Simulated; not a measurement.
# Rb3Hg: single points about a listed cell

A set of self-consistent runs on Rb3Hg under moves of single atoms, further strains and shifts, distortions that keep the symmetry, other functionals, to map its energy surface near the listed cell.

Computed with an electronic-structure code (DFT PBEsol, scalar-relativistic, plane waves, PAW, unless a step's input says otherwise).

**1. The starting structure**

Symmetry: Pm-3m, No. 221, cubic system. Conventional cell: a = 6.330 Å, b = 6.330 Å, c = 6.330 Å, α = 90.00°, β = 90.00°, γ = 90.00°. Rb (site symmetry 4/mmm) is surrounded by 8 Rb at 4.48 Å and 4 Hg at 4.48 Å. Around Hg (site symmetry m-3m) lie 12 Rb at 4.48 Å.

Structure file:

```
Rb Hg
1.0
     6.33022    0.00000    0.00000
     0.00000    6.33022    0.00000
     0.00000    0.00000    6.33022
Rb Hg
3 1
Direct
  0.00000 0.50000 0.50000
  0.50000 0.00000 0.50000
  0.50000 0.50000 0.00000
  0.00000 0.00000 0.00000
```

The structure comes from the Materials Project (structure only).

**2. A change within the space group**

Against the listed cell: strain xx, yy, zz, yz, xz, xy = -3.5, -3.5, -3.5, +0.0, +0.0, +0.0 %.

input.yaml reads:

```yaml
crystal:
  lattice:
    - [6.1058175592, 0.0, 0.0]
    - [0.0, 6.1058175592, 0.0]
    - [0.0, 0.0, 6.1058175592]
  atoms:
    - { symbol: Rb, position: [0.0, 0.5, 0.5] }
    - { symbol: Rb, position: [0.5, 0.0, 0.5] }
    - { symbol: Rb, position: [0.5, 0.5, 0.0] }
    - { symbol: Hg, position: [0.0, 0.0, 0.0] }
basis:
  ecutwfc: 420
kpoints:
  mp_grid: { grid: [8, 8, 8] }
hamiltonian:
  xc: pbesol
scf:
  occupations: { method: gaussian, width: 0.1 }
output:
  forces: true
  stress: true
  eigenvalues: true
```

Launch:

```sh
$ dft run input.yaml --threads 1 --pin off --max-ram 1331MiB --backend cpu --events-out ev --progress --plain --runs-dir out
```

The log of the run (excerpt; [...] marks lines left out):

```text
Warning: RAYON_NUM_THREADS=1 ignored (pool sized by the plan → 1); use --threads N
[...]
Pseudopotentials: kind: paw
Pseudopotential: Rb, paw, valence charge 9, recommended cutoff 420 eV (normal), Rb.paw
Pseudopotential: Hg, paw, valence charge 20, recommended cutoff 420 eV (normal), Hg.paw
Functional definition: PBEsol
[...]
Crystal: 4 atoms, lattice volume = 227.631 Å³
Basis set: ecut = 420 eV, 4457 PW (Γ), exchange–correlation on 90×90×90 points (8 copies of the dense FFT grid, shifted against one another)
Bands: 29, of which v1, the nominal top of the filled ones, is band 24 counted from 1 (23 counted from 0)
Symmetry: 48 space group operations
Space group: Pm-3m (ITA 221), of the structure as read, at distance tolerance 6.1e-5 Å
k-points: 35 of 512
[...]
SCF iter   1: F=—  HF=-23319.034923 eV  |F-HF|=—  |Δ(HF+E_count)|=         —  Δρ=2.33e-3  dr2=4.51e-2  ethr=1.77e-3  ⟨swp⟩=6.8  Hψ=4466  notcnv=0
[...]
SCF iter   7: F=-23319.025403 eV  HF=-23319.025403 eV  |F-HF|=2.99e-8  |Δ(HF+E_count)|=   1.03e-8  Δρ=4.53e-6  dr2=9.05e-8  ethr=2.13e-10  ⟨swp⟩=9.1  Hψ=4978  notcnv=0
[...]
SCF converged after 7 iterations
Free energy (F): -23319.025403 eV
[...]
E sigma→0 (E₀):  -23319.016683 eV
Entropy (-TS):   -0.017441 eV (-4.360 meV/atom)
Fermi energy:    4.333832 eV
[...]
--- Forces (eV/Å), atoms counted from 1 ---
  atom   1  Rb    -0.00000000     0.00000000    -0.00000000
  atom   2  Rb    -0.00000000     0.00000000     0.00000000
  atom   3  Rb    -0.00000000     0.00000000     0.00000000
  atom   4  Hg     0.00000000    -0.00000000    -0.00000000
[...]
--- Stress (GPa, compression-positive) ---
       -0.068828       0.000000       0.000000
        0.000000      -0.068828       0.000000
        0.000000       0.000000      -0.068828
  P = ⅓ Tr σ = -0.0688 GPa (-0.688 kbar)
--- Band table (eV; the first three rows and the last of 35) ---
[...]
```

Run time: 12 s. Hardware: 1 thread of an Arm CPU, shared host; peak memory 0.5 GiB.

**3. One atom moved**

What differs from the listed cell: atom 2 (Rb) moved by 0.23 Å.

input.yaml reads:

```yaml
crystal:
  lattice:
    - [6.330224, 0.0, 0.0]
    - [0.0, 6.330224, 0.0]
    - [0.0, 0.0, 6.330224]
  atoms:
    - { symbol: Rb, position: [0.0, 0.5, 0.5] }
    - { symbol: Rb, position: [0.5210261122, 0.0161084347, 0.5237021628] }
    - { symbol: Rb, position: [0.5, 0.5, 0.0] }
    - { symbol: Hg, position: [0.0, 0.0, 0.0] }
basis:
  ecutwfc: 420
kpoints:
  mp_grid: { grid: [6, 6, 6] }
hamiltonian:
  xc: pbesol
scf:
  occupations: { method: gaussian, width: 0.1 }
output:
  forces: true
  stress: true
  eigenvalues: true
```

Launch:

```sh
$ dft run input.yaml --threads 1 --pin off --max-ram 1331MiB --backend cpu --events-out ev --progress --plain --runs-dir out
```

The log of the run (excerpt; [...] marks lines left out):

```text
Warning: RAYON_NUM_THREADS=1 ignored (pool sized by the plan → 1); use --threads N
[...]
[... 4 set-up lines as earlier in the session ...]
[...]
Crystal: 4 atoms, lattice volume = 253.663 Å³
Basis set: ecut = 420 eV, 4945 PW (Γ), exchange–correlation on 90×90×90 points (8 copies of the dense FFT grid, shifted against one another)
Bands: 29, of which v1, the nominal top of the filled ones, is band 24 counted from 1 (23 counted from 0)
Symmetry: 1 space group operations
Space group: P1 (ITA 1), of the structure as read, at distance tolerance 6.3e-5 Å
k-points: 112 of 216 (time reversal used)
[...]
SCF iter   1: F=—  HF=-23318.979477 eV  |F-HF|=—  |Δ(HF+E_count)|=         —  Δρ=1.66e-3  dr2=1.54e-2  ethr=1.77e-3  ⟨swp⟩=6.7  Hψ=14108  notcnv=0
[...]
SCF iter   7: F=-23318.978498 eV  HF=-23318.978498 eV  |F-HF|=1.57e-8  |Δ(HF+E_count)|=   9.52e-8  Δρ=2.83e-6  dr2=6.09e-8  ethr=2.13e-10  ⟨swp⟩=10.1  Hψ=15910  notcnv=0
[...]
SCF converged after 7 iterations
Free energy (F): -23318.978498 eV
[...]
E sigma→0 (E₀):  -23318.971980 eV
Entropy (-TS):   -0.013036 eV (-3.259 meV/atom)
Fermi energy:    3.719845 eV
[...]
--- Forces (eV/Å), atoms counted from 1 ---
  atom   1  Rb     0.05661117     0.04359076    -0.01608561
  atom   2  Rb    -0.03779291    -0.09637950    -0.04257965
  atom   3  Rb    -0.01433414     0.04377128     0.06385511
  atom   4  Hg    -0.00446775     0.00894212    -0.00517255
[...]
--- Stress (GPa, compression-positive) ---
       -0.388208       0.007241      -0.004078
        0.007241      -0.383835       0.008198
       -0.004078       0.008198      -0.386745
  P = ⅓ Tr σ = -0.3863 GPa (-3.863 kbar)
--- Band table (eV; the first three rows and the last of 112) ---
[...]
```

Wall time 68 s (1 thread of an Arm CPU, shared host); peak memory 0.81 GiB.

Sizes of the forces (eV/Å): Rb1 0.07, Rb2 0.11, Rb3 0.08, Hg4 0.01.

**4. A single atom displaced**

What differs from the listed cell: atom 4 (Hg) moved by 0.15 Å.

input.yaml, as its differences from that of step 3:

```diff
@@ -7,5 +7,5 @@
     - { symbol: Rb, position: [0.0, 0.5, 0.5] }
-    - { symbol: Rb, position: [0.5210261122, 0.0161084347, 0.5237021628] }
+    - { symbol: Rb, position: [0.5, 0.0, 0.5] }
     - { symbol: Rb, position: [0.5, 0.5, 0.0] }
-    - { symbol: Hg, position: [0.0, 0.0, 0.0] }
+    - { symbol: Hg, position: [0.0180830884, -0.0114213968, -0.0102018507] }
 basis:
```

Launch:

```sh
$ dft run input.yaml --threads 1 --pin off --max-ram 1331MiB --backend cpu --events-out ev --progress --plain --runs-dir out
```

The log of the run (excerpt; [...] marks lines left out):

```text
Warning: RAYON_NUM_THREADS=1 ignored (pool sized by the plan → 1); use --threads N
[...]
[... 4 set-up lines as earlier in the session ...]
[...]
Crystal: 4 atoms, lattice volume = 253.663 Å³
Basis set: ecut = 420 eV, 4945 PW (Γ), exchange–correlation on 90×90×90 points (8 copies of the dense FFT grid, shifted against one another)
Bands: 29, of which v1, the nominal top of the filled ones, is band 24 counted from 1 (23 counted from 0)
[... 2 set-up lines as earlier in the session ...]
k-points: 112 of 216 (time reversal used)
[...]
SCF iter   1: F=—  HF=-23318.989836 eV  |F-HF|=—  |Δ(HF+E_count)|=         —  Δρ=1.67e-3  dr2=1.55e-2  ethr=1.77e-3  ⟨swp⟩=6.7  Hψ=14061  notcnv=0
[...]
SCF iter   7: F=-23318.988931 eV  HF=-23318.988931 eV  |F-HF|=2.35e-8  |Δ(HF+E_count)|=   1.17e-7  Δρ=2.63e-6  dr2=4.50e-8  ethr=2.13e-10  ⟨swp⟩=10.0  Hψ=15984  notcnv=0
[...]
SCF converged after 7 iterations
Free energy (F): -23318.988931 eV
[...]
E sigma→0 (E₀):  -23318.982446 eV
Entropy (-TS):   -0.012969 eV (-3.242 meV/atom)
Fermi energy:    3.718982 eV
[...]
--- Forces (eV/Å), atoms counted from 1 ---
  atom   1  Rb     0.01022912     0.00279026     0.00247969
  atom   2  Rb    -0.00435922    -0.00646027     0.00235201
  atom   3  Rb    -0.00432876     0.00262806    -0.00577032
  atom   4  Hg    -0.00148511     0.00100406     0.00090527
[...]
--- Stress (GPa, compression-positive) ---
       -0.391304      -0.002814      -0.002509
       -0.002814      -0.393309       0.001562
       -0.002509       0.001562      -0.393584
  P = ⅓ Tr σ = -0.3927 GPa (-3.927 kbar)
--- Band table (eV; the first three rows and the last of 112) ---
[...]
```

It took 67 s on 1 thread of an Arm CPU, shared host; peak memory 0.81 GiB.

**5. A distortion of lower symmetry**

What differs from the listed cell: strain xx, yy, zz, yz, xz, xy = +3.0, +4.5, +4.5, +0.0, +0.0, +0.0 %; atoms moved by 0.15 Å root mean square, at most 0.21 Å.

input.yaml reads:

```yaml
crystal:
  lattice:
    - [6.5217765782, 0.0, 0.0]
    - [0.0, 6.6167299382, 0.0]
    - [0.0, 0.0, 6.6167299382]
  atoms:
    - { symbol: Rb, position: [0.0, 0.5, 0.5] }
    - { symbol: Rb, position: [0.4664890161, 0.0, 0.5] }
    - { symbol: Rb, position: [0.5335109839, 0.5, 0.0] }
    - { symbol: Hg, position: [0.0, 0.0, 0.0] }
basis:
  ecutwfc: 420
kpoints:
  mp_grid: { grid: [6, 6, 6] }
hamiltonian:
  xc: pbesol
scf:
  occupations: { method: gaussian, width: 0.1 }
output:
  forces: true
  stress: true
  eigenvalues: true
  populations: true
```

Launch:

```sh
$ dft run input.yaml --threads 1 --pin off --max-ram 1331MiB --backend cpu --events-out ev --progress --plain --runs-dir out
```

The log of the run (excerpt; [...] marks lines left out):

```text
Warning: RAYON_NUM_THREADS=1 ignored (pool sized by the plan → 1); use --threads N
[...]
[... 4 set-up lines as earlier in the session ...]
[...]
Crystal: 4 atoms, lattice volume = 285.531 Å³
Basis set: ecut = 420 eV, 5549 PW (Γ), exchange–correlation on 90×90×90 points (8 copies of the dense FFT grid, shifted against one another)
Bands: 29, of which v1, the nominal top of the filled ones, is band 24 counted from 1 (23 counted from 0)
Symmetry: 8 space group operations
Space group: P-4m2 (ITA 115), of the structure as read, at distance tolerance 6.6e-5 Å
k-points: 40 of 216 (time reversal used)
[...]
SCF converged after 8 iterations
Free energy (F): -23318.881011 eV
[...]
E sigma→0 (E₀):  -23318.873893 eV
Entropy (-TS):   -0.014236 eV (-3.559 meV/atom)
Fermi energy:    3.049164 eV
[...]
--- Forces (eV/Å), atoms counted from 1 ---
  atom   1  Rb    -0.00000000     0.00000000     0.00000000
  atom   2  Rb     0.03269242    -0.00000000     0.00000000
  atom   3  Rb    -0.03269242    -0.00000000     0.00000000
  atom   4  Hg     0.00000000    -0.00000000     0.00000000
[...]
--- Stress (GPa, compression-positive) ---
       -0.553188      -0.000000       0.000000
       -0.000000      -0.600807       0.000000
        0.000000       0.000000      -0.600807
  P = ⅓ Tr σ = -0.5849 GPa (-5.849 kbar)
--- Band table (eV; the first three rows and the last of 40) ---
[...]
--- Löwdin populations: 4 sites ---
  site symbol       q [e]
     0     Rb      8.9451
     1     Rb      8.9387
     2     Rb      8.9387
     3     Hg     19.8936
  spilling = 0.006040 (of n_electrons = 47.000000)
```

Run time: 36 s. Hardware: 1 thread of an Arm CPU, shared host; peak memory 0.53 GiB.

Site by site:

| atom | Löwdin electrons |
| --- | --- |
| Rb1 | 8.95 |
| Rb2 | 8.94 |
| Rb3 | 8.94 |
| Hg4 | 19.89 |

The Löwdin counts miss 0.28 of the 47 electrons, which the atomic orbitals do not span, so they are no charges.

**6. Functional and cell changed: LDA**

What differs from the listed cell: strain xx, yy, zz, yz, xz, xy = -1.2, -1.2, -1.2, +0.0, +0.0, +0.0 %.

input.yaml reads:

```yaml
crystal:
  lattice:
    - [6.2564135882, 0.0, 0.0]
    - [0.0, 6.2564135882, 0.0]
    - [0.0, 0.0, 6.2564135882]
  atoms:
    - { symbol: Rb, position: [0.0, 0.5, 0.5] }
    - { symbol: Rb, position: [0.5, 0.0, 0.5] }
    - { symbol: Rb, position: [0.5, 0.5, 0.0] }
    - { symbol: Hg, position: [0.0, 0.0, 0.0] }
basis:
  ecutwfc: 420
kpoints:
  mp_grid: { grid: [8, 8, 8] }
hamiltonian:
  xc: lda
scf:
  occupations: { method: gaussian, width: 0.1 }
output:
  forces: true
  stress: true
  eigenvalues: true
```

Launch:

```sh
$ dft run input.yaml --threads 1 --pin off --max-ram 1331MiB --backend cpu --events-out ev --progress --plain --runs-dir out
```

The log of the run (excerpt; [...] marks lines left out):

```text
Warning: RAYON_NUM_THREADS=1 ignored (pool sized by the plan → 1); use --threads N
[...]
[... 3 set-up lines as earlier in the session ...]
Functional definition: SPW92
[...]
Crystal: 4 atoms, lattice volume = 244.893 Å³
Basis set: ecut = 420 eV, 4801 PW (Γ)
Bands: 29, of which v1, the nominal top of the filled ones, is band 24 counted from 1 (23 counted from 0)
[... 1 set-up line as earlier in the session ...]
Space group: Pm-3m (ITA 221), of the structure as read, at distance tolerance 6.3e-5 Å
k-points: 35 of 512
[...]
SCF iter   1: F=—  HF=-23034.646203 eV  |F-HF|=—  |Δ(HF+E_count)|=         —  Δρ=3.49e-3  dr2=3.63e-2  ethr=1.77e-3  ⟨swp⟩=6.7  Hψ=4454  notcnv=0
[...]
SCF iter   7: F=-23034.638632 eV  HF=-23034.638632 eV  |F-HF|=3.02e-8  |Δ(HF+E_count)|=   9.26e-8  Δρ=3.83e-6  dr2=9.09e-8  ethr=2.13e-10  ⟨swp⟩=10.1  Hψ=5163  notcnv=0
[...]
SCF converged after 7 iterations
Free energy (F): -23034.638632 eV
[...]
E sigma→0 (E₀):  -23034.629856 eV
Entropy (-TS):   -0.017551 eV (-4.388 meV/atom)
Fermi energy:    3.673862 eV
[...]
--- Forces (eV/Å), atoms counted from 1 ---
  atom   1  Rb    -0.00000000     0.00000000     0.00000000
  atom   2  Rb    -0.00000000    -0.00000000     0.00000000
  atom   3  Rb    -0.00000000    -0.00000000    -0.00000000
  atom   4  Hg    -0.00000000    -0.00000000     0.00000000
[...]
--- Stress (GPa, compression-positive) ---
       -0.810132       0.000000       0.000000
        0.000000      -0.810132       0.000000
        0.000000       0.000000      -0.810132
  P = ⅓ Tr σ = -0.8101 GPa (-8.101 kbar)
--- Band table (eV; the first three rows and the last of 35) ---
[...]
```

Run time: 12 s. Hardware: 1 thread of an Arm CPU, shared host; peak memory 0.48 GiB.

**7. A distortion that keeps the symmetry**

What differs from the listed cell: strain xx, yy, zz, yz, xz, xy = -0.9, -0.9, -0.9, +0.0, +0.0, +0.0 %.

input.yaml, as its differences from that of step 6:

```diff
@@ -2,5 +2,5 @@
   lattice:
-    - [6.2564135882, 0.0, 0.0]
-    - [0.0, 6.2564135882, 0.0]
-    - [0.0, 0.0, 6.2564135882]
+    - [6.2741382154, 0.0, 0.0]
+    - [0.0, 6.2741382154, 0.0]
+    - [0.0, 0.0, 6.2741382154]
   atoms:
@@ -15,3 +15,3 @@
 hamiltonian:
-  xc: lda
+  xc: pbesol
 scf:
@@ -22 +22,2 @@
   eigenvalues: true
+  populations: true
```

Launch:

```sh
$ dft run input.yaml --threads 1 --pin off --max-ram 1331MiB --backend cpu --events-out ev --progress --plain --runs-dir out
```

The log of the run (excerpt; [...] marks lines left out):

```text
Warning: RAYON_NUM_THREADS=1 ignored (pool sized by the plan → 1); use --threads N
[...]
[... 4 set-up lines as earlier in the session ...]
[...]
Crystal: 4 atoms, lattice volume = 246.980 Å³
Basis set: ecut = 420 eV, 4801 PW (Γ), exchange–correlation on 90×90×90 points (8 copies of the dense FFT grid, shifted against one another)
Bands: 29, of which v1, the nominal top of the filled ones, is band 24 counted from 1 (23 counted from 0)
[... 2 set-up lines as earlier in the session ...]
k-points: 35 of 512
[...]
SCF iter   1: F=—  HF=-23319.002722 eV  |F-HF|=—  |Δ(HF+E_count)|=         —  Δρ=1.82e-3  dr2=2.13e-2  ethr=1.77e-3  ⟨swp⟩=6.7  Hψ=4433  notcnv=0
[...]
SCF converged after 7 iterations
Free energy (F): -23319.000206 eV
[...]
E sigma→0 (E₀):  -23318.991117 eV
Entropy (-TS):   -0.018178 eV (-4.545 meV/atom)
Fermi energy:    3.821779 eV
[...]
--- Forces (eV/Å), atoms counted from 1 ---
  atom   1  Rb     0.00000000     0.00000000     0.00000000
  atom   2  Rb     0.00000000    -0.00000000     0.00000000
  atom   3  Rb     0.00000000    -0.00000000     0.00000000
  atom   4  Hg    -0.00000000    -0.00000000    -0.00000000
[...]
--- Stress (GPa, compression-positive) ---
       -0.327880      -0.000000       0.000000
       -0.000000      -0.327880       0.000000
        0.000000       0.000000      -0.327880
  P = ⅓ Tr σ = -0.3279 GPa (-3.279 kbar)
--- Band table (eV; the first three rows and the last of 35) ---
[...]
--- Löwdin populations: 4 sites ---
  site symbol       q [e]
     0     Rb      8.9402
     1     Rb      8.9402
     2     Rb      8.9402
     3     Hg     19.8661
  spilling = 0.006668 (of n_electrons = 47.000000)
```

Run time: 16 s. Hardware: 1 thread of an Arm CPU, shared host; peak memory 0.51 GiB.

By site:

| atom | Löwdin electrons |
| --- | --- |
| Rb1 | 8.94 |
| Rb2 | 8.94 |
| Rb3 | 8.94 |
| Hg4 | 19.87 |

The Löwdin counts miss 0.31 of the 47 electrons, which the atomic orbitals do not span, so they are no charges.

**8. A distortion that keeps the symmetry**

What differs from the listed cell: strain xx, yy, zz, yz, xz, xy = +3.2, +3.2, +3.2, +0.0, +0.0, +0.0 %.

input.yaml, as its differences from that of step 7:

```diff
@@ -2,5 +2,5 @@
   lattice:
-    - [6.2741382154, 0.0, 0.0]
-    - [0.0, 6.2741382154, 0.0]
-    - [0.0, 0.0, 6.2741382154]
+    - [6.5336140971, 0.0, 0.0]
+    - [0.0, 6.5336140971, 0.0]
+    - [0.0, 0.0, 6.5336140971]
   atoms:
@@ -22,2 +22 @@
   eigenvalues: true
-  populations: true
```

Launch:

```sh
$ dft run input.yaml --threads 1 --pin off --max-ram 1331MiB --backend cpu --events-out ev --progress --plain --runs-dir out
```

The log of the run (excerpt; [...] marks lines left out):

```text
Warning: RAYON_NUM_THREADS=1 ignored (pool sized by the plan → 1); use --threads N
[...]
[... 4 set-up lines as earlier in the session ...]
[...]
Crystal: 4 atoms, lattice volume = 278.908 Å³
Basis set: ecut = 420 eV, 5449 PW (Γ), exchange–correlation on 90×90×90 points (8 copies of the dense FFT grid, shifted against one another)
Bands: 29, of which v1, the nominal top of the filled ones, is band 24 counted from 1 (23 counted from 0)
[... 1 set-up line as earlier in the session ...]
Space group: Pm-3m (ITA 221), of the structure as read, at distance tolerance 6.5e-5 Å
k-points: 35 of 512
[...]
SCF iter   1: F=—  HF=-23318.913835 eV  |F-HF|=—  |Δ(HF+E_count)|=         —  Δρ=1.71e-3  dr2=3.48e-2  ethr=1.77e-3  ⟨swp⟩=6.9  Hψ=4428  notcnv=0
[...]
SCF iter   8: F=-23318.909055 eV  HF=-23318.909055 eV  |F-HF|=8.35e-9  |Δ(HF+E_count)|=   6.11e-8  Δρ=1.74e-6  dr2=1.24e-8  ethr=2.13e-10  ⟨swp⟩=9.5  Hψ=4696  notcnv=0
[...]
SCF converged after 8 iterations
Free energy (F): -23318.909055 eV
[...]
E sigma→0 (E₀):  -23318.899428 eV
Entropy (-TS):   -0.019253 eV (-4.813 meV/atom)
Fermi energy:    3.134295 eV
[...]
--- Forces (eV/Å), atoms counted from 1 ---
  atom   1  Rb    -0.00000000     0.00000000     0.00000000
  atom   2  Rb     0.00000000     0.00000000     0.00000000
  atom   3  Rb     0.00000000     0.00000000     0.00000000
  atom   4  Hg    -0.00000000     0.00000000     0.00000000
[...]
--- Stress (GPa, compression-positive) ---
       -0.556692      -0.000000       0.000000
        0.000000      -0.556692       0.000000
        0.000000       0.000000      -0.556692
  P = ⅓ Tr σ = -0.5567 GPa (-5.567 kbar)
--- Band table (eV; the first three rows and the last of 35) ---
[...]
```

Wall time 14 s (1 thread of an Arm CPU, shared host); peak memory 0.54 GiB.

**9. All points side by side**

```
step                                  case  energy (meV/atom)  pressure (GPa)  largest force (eV/Å)  gap on the mesh (eV)
   2       a change within the space group               +0.0            -0.1                  0.00                  0.00
   3                        one atom moved             +11.2*            -0.4                  0.11                  0.00
   4               a single atom displaced              +8.6*            -0.4                  0.01                  0.00
   5        a distortion of lower symmetry             +35.7*            -0.6                  0.03                  0.00
   6      functional and cell changed: LDA                n/a            -0.8                  0.00                  0.00
   7  a distortion that keeps the symmetry               +6.4            -0.3                  0.00                  0.00
   8  a distortion that keeps the symmetry              +29.3            -0.6                  0.00                  0.00
```

Energies are counted from step 2, with the smearing taken to zero; a star marks another k mesh, which can shift energies by itself, so starred rows don't rank against the others. Other atoms or functionals have another zero of energy (n/a). A gap of 0.00 means none on the mesh at this level.

In words: Among the distorted cells of the listed formula and level the largest force, 0.11 eV/Å, acts on Rb2 in step 3. The pressure is -0.1 GPa in the smallest cell and -0.6 GPa in the largest; between them shape and moved atoms count too. The distorted cells of the listed formula and level show no gap on the mesh. Spin-orbit coupling is left out for Hg.
